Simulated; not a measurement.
# LiAg: stress in a strained cell

Aim: deform LiAg (zz strain of +2 %) and compute stress, forces and field gradients with LAPW, PAW and all-electron datasets made for the crystal.

Method: DFT LDA, scalar-relativistic.

## 1. The structure to begin with

It takes space group Pm-3m (No. 221, cubic). Conventional cell: a = 3.168 Å, b = 3.168 Å, c = 3.168 Å, α = 90.00°, β = 90.00°, γ = 90.00°. Li (site symmetry m-3m) is surrounded by 8 Ag at 2.74 Å. Around Ag (site symmetry m-3m) lie 8 Li at 2.74 Å.

Structure file:

```
Li Ag
1.0
     3.16800    0.00000    0.00000
     0.00000    3.16800    0.00000
     0.00000    0.00000    3.16800
Li Ag
1 1
Direct
  0.00000 0.00000 0.00000
  0.50000 0.50000 0.50000
```

Atoms are numbered in the order of the input: Li1, Ag2.

## 2. After the deformation

Space group Pm-3m before, P4/mmm after.

## 3. Full-potential LAPW

The input, input.yaml:

```yaml
crystal:
  lattice:
    - [3.168, 0.0, 0.0]
    - [0.0, 3.168, 0.0]
    - [0.0, 0.0, 3.23136]
  atoms:
    - { symbol: Li, position: [0.0, 0.0, 0.0] }
    - { symbol: Ag, position: [0.5, 0.5, 0.5] }
kpoints:
  mp_grid: { grid: [13, 13, 13] }
  band_path:
    path:
      - [0.0, 0.0, 0.0]
      - [0.0, 0.5, 0.0]
      - [0.5, 0.5, 0.0]
      - [0.0, 0.0, 0.0]
      - [0.0, 0.0, 0.5]
      - [0.0, 0.5, 0.5]
      - [0.5, 0.5, 0.5]
      - [0.0, 0.0, 0.5]
      - [0.0, 0.5, 0.0]
    npoints: 5
scf:
  occupations: { method: fermi_dirac, width: 0.05 }
hamiltonian:
  xc: lda
  pseudopotentials: { kind: all_electron, lapw: { basis_error: 0.0005 } }
output:
  forces: true
  stress: true
  eigenvalues: true
```

Command:

```sh
$ dft run input.yaml --threads 1 --pin off --max-ram 3072MiB --backend cpu --events-out ev --progress --plain --runs-dir out
```

Output, shortened:

```text
LAPW: plane waves up to 7.402 Å⁻¹, error target 5.0e-4 eV per atom; small_component_spin mean_spin; Li in spheres of 1.178 Å, 3 of its electrons in bands, Dirac shells []; Ag in spheres of 1.584 Å, 19 of its electrons in bands, Dirac shells []
[...]
Pseudopotentials: kind: all_electron
Pseudopotential: Li, LAPW, valence charge 3, Koelling and Harmon's equation, gaussian nucleus
Pseudopotential: Ag, LAPW, valence charge 19, Koelling and Harmon's equation, gaussian nucleus
Functional definition: SPW92
[...]
Crystal: 2 atoms, lattice volume = 32.431 Å³
Basis set: ecut = 208.73753183053705 eV, 235 PW (Γ), exchange–correlation at level 2
Bands: 15, of which v1, the nominal top of the filled ones, is band 11 counted from 1 (10 counted from 0)
Symmetry: 16 space group operations
Space group: P4/mmm (ITA 123), of the structure as read, at distance tolerance 3.2e-5 Å
k-points: 196 of 2197
[...]
SCF iter   1: F=—  HF=-144726.642501 eV  |F-HF|=—  |Δ(HF+E_count)|=         —  Δρ=1.87e-2  dr2=1.55e-1  ethr=7.01e-4  ⟨swp⟩=2.7  Hψ=20092  notcnv=0
[...]
SCF iter   8: F=-144726.043709 eV  HF=-144726.043709 eV  |F-HF|=9.31e-10  |Δ(HF+E_count)|=   5.29e-8  Δρ=5.29e-7  dr2=1.41e-10  ethr=1.26e-10  ⟨swp⟩=2.2  Hψ=8108  notcnv=0
[...]
NSCF: frozen V_eff on 41 k-points
SCF converged after 8 iterations
Free energy (F): -144726.043709 eV
[...]
E sigma→0 (E₀):  -144726.041272 eV
Entropy (-TS):   -0.004874 eV (-2.437 meV/atom)
Fermi energy:    10.317497 eV
[...]
--- Forces (eV/Å), atoms counted from 1 ---
  atom   1  Li    -0.00000000    -0.00000000     0.00000000
  atom   2  Ag     0.00000000     0.00000000     0.00000000
[...]
--- Stress (GPa, compression-positive) ---
       -5.725320       0.000000       0.000000
        0.000000      -5.725320       0.000000
        0.000000       0.000000      -5.838318
  P = ⅓ Tr σ = -5.7630 GPa (-57.630 kbar)
--- Band table (eV; the first three rows and the last of 196) ---
  k-point 0: bands = ["-81.5145", "-45.0493", "-45.0421", "-45.0421", "-34.4860", "4.2926", "5.0904", "5.1235", "6.4514", "6.4514", "6.4933", "16.6388", "17.1774", "17.1774", "21.6786"]
[...]
```

It took 24 s on 1 thread of Arm Neoverse V2, shared host; peak memory 0.5 GiB.

Result: pressure -5.76 GPa; no gap.

## 4. PAW with frozen cores

The input, input.yaml:

```yaml
crystal:
  lattice:
    - [3.168, 0.0, 0.0]
    - [0.0, 3.168, 0.0]
    - [0.0, 0.0, 3.23136]
  atoms:
    - { symbol: Li, position: [0.0, 0.0, 0.0] }
    - { symbol: Ag, position: [0.5, 0.5, 0.5] }
kpoints:
  mp_grid: { grid: [13, 13, 13] }
scf:
  occupations: { method: fermi_dirac, width: 0.05 }
hamiltonian:
  xc: lda
  pseudopotentials: { kind: paw }
output:
  forces: true
  stress: true
  eigenvalues: true
  efg: { contact_densities: true }
```

Command:

```sh
$ dft run input.yaml --threads 1 --pin off --max-ram 3072MiB --backend cpu --events-out ev --progress --plain --runs-dir out
```

Output, shortened:

```text
Ag: output.efg is read without spin–orbit coupling, which moves field gradients at and beside such atoms by some per cent and up to a factor of two; PAW files take it under magnetization.noncollinear and magnetization.spin_orbit
[...]
Pseudopotentials: kind: paw
Pseudopotential: Li, paw, valence charge 3, recommended cutoff 420 eV (normal)
Pseudopotential: Ag, paw, valence charge 19, recommended cutoff 420 eV (normal)
[... 1 set-up line as earlier in the session ...]
[...]
Crystal: 2 atoms, lattice volume = 32.431 Å³
Basis set: ecut = 420 eV, 619 PW (Γ)
Bands: 15, of which v1, the nominal top of the filled ones, is band 11 counted from 1 (10 counted from 0)
[... 2 set-up lines as earlier in the session ...]
k-points: 196 of 2197
[...]
--- Forces (eV/Å), atoms counted from 1 ---
  atom   1  Li    -0.00000000     0.00000000     0.00000000
  atom   2  Ag    -0.00000000    -0.00000000     0.00000000
[...]
--- Stress (GPa, compression-positive) ---
       -5.728356       0.000000       0.000000
        0.000000      -5.728356       0.000000
        0.000000       0.000000      -5.842400
  P = ⅓ Tr σ = -5.7664 GPa (-57.664 kbar)
--- PAW observables at the nuclei: V_zz in 10²¹ V/m², potentials from the cell's mean, atoms counted from 1 ---
  atom   1  Li V_zz =    -0.006598   η = 0.0000   by run symmetry: allowed
            electrostatic potential = -170.377352 V   contact ρ = 91.530059 e/Å³
  atom   2  Ag V_zz =    +0.743788   η = 0.0000   by run symmetry: allowed
            electrostatic potential = -7474.647827 V   contact ρ = 944582.092184 e/Å³
--- Band table (eV; the first three rows and the last of 196) ---
  k-point 0: bands = ["-82.2316", "-45.7598", "-45.7524", "-45.7524", "-35.1475", "3.6024", "4.4028", "4.4357", "5.7621", "5.7621", "5.8040", "15.9501", "16.4888", "16.4888", "20.9821"]
[...]
```

It took 5.2 s on 1 thread of Arm Neoverse V2, shared host; peak memory 0.38 GiB.

In short: pressure -5.77 GPa; no gap; Vzz Li1 -0.01 (η = 0.00), Ag2 0.74 (η = 0.00) (10²¹ V/m²).

## 5. Datasets made for this crystal

Changes to input.yaml since step 4:

```diff
@@ -14,3 +14,3 @@
   xc: lda
-  pseudopotentials: { kind: paw }
+  pseudopotentials: { kind: all_electron, datasets: crystal }
 output:
```

Command:

```sh
$ dft run input.yaml --threads 1 --pin off --max-ram 3072MiB --backend cpu --events-out ev --progress --plain --runs-dir out
```

Output, shortened:

```text
[...]
Ag: output.efg is read without spin–orbit coupling, which moves field gradients at and beside such atoms by some per cent and up to a factor of two; PAW files take it under magnetization.noncollinear and magnetization.spin_orbit
[...]
[... 1 set-up line as earlier in the session ...]
Pseudopotential: Li, paw, valence charge 1, recommended cutoff 260 eV (normal), Koelling and Harmon's equation, gaussian nucleus
Pseudopotential: Ag, paw, valence charge 11, recommended cutoff 260 eV (normal), Koelling and Harmon's equation, gaussian nucleus
[... 1 set-up line as earlier in the session ...]
[...]
Crystal: 2 atoms, lattice volume = 32.431 Å³
Basis set: ecut = 260 eV, 305 PW (Γ)
Bands: 10, of which v1, the nominal top of the filled ones, is band 6 counted from 1 (5 counted from 0)
[... 2 set-up lines as earlier in the session ...]
[...]
--- Forces (eV/Å), atoms counted from 1 ---
  atom   1  Li    -0.00000000     0.00000000     0.00000000
  atom   2  Ag     0.00000000     0.00000000     0.00000000
[...]
--- Stress (GPa, compression-positive) ---
       -5.724058       0.000000       0.000000
        0.000000      -5.724058       0.000000
        0.000000       0.000000      -5.836959
  P = ⅓ Tr σ = -5.7617 GPa (-57.617 kbar)
--- PAW observables at the nuclei: V_zz in 10²¹ V/m², potentials from the cell's mean, atoms counted from 1 ---
  atom   1  Li V_zz =    -0.005863   η = 0.0000   by run symmetry: allowed
            electrostatic potential = -170.030938 V   contact ρ = 91.536752 e/Å³
  atom   2  Ag V_zz =    +0.754907   η = 0.0000   by run symmetry: allowed
            electrostatic potential = -7470.563641 V   contact ρ = 944563.120259 e/Å³
--- Band table (eV; the first three rows and the last of 196) ---
  k-point 0: bands = ["4.2925", "5.0902", "5.1233", "6.4513", "6.4513", "6.4930", "16.6388", "17.1774"]
[...]
```

It took 9.7 s on 1 thread of Arm Neoverse V2, shared host; peak memory 0.46 GiB.

Read from it: pressure -5.76 GPa; no gap; Vzz Li1 -0.01 (η = 0.00), Ag2 0.75 (η = 0.00) (10²¹ V/m²).

## 6. Stress and forces compared

Stress (GPa, compression positive):

```tsv
method	xx	yy	zz	yz	xz	xy
LAPW	-5.73	-5.73	-5.84	0.00	0.00	0.00
PAW	-5.73	-5.73	-5.84	0.00	0.00	0.00
crystal datasets	-5.72	-5.72	-5.84	0.00	0.00	0.00
```

| method | pressure (GPa) | Vzz Li1 (10²¹ V/m²) | Vzz Ag2 (10²¹ V/m²) | SCF cycles, all passes |
| --- | --- | --- | --- | --- |
| LAPW | -5.76 | – | – | 8 |
| PAW | -5.77 | -0.01 | 0.74 | 6 |
| crystal datasets | -5.76 | -0.01 | 0.75 | 7 |

## 7. Summary of results

```
                                 quantity                                              value
                                 pressure  LAPW -5.76, PAW -5.77, crystal datasets -5.76 GPa
largest shear or deviatoric stress (LAPW)                                           0.08 GPa
```

**Reading.** The largest part of the stress beyond the pressure is 0.08 GPa in size, in the zz component; the atoms are carried along and not relaxed. No run of the undeformed cell stands beside it, so the pressure holds what the given cell had before the change. PAW: stress within 0.01 GPa of LAPW. Crystal datasets: stress within 0.01 GPa of LAPW.
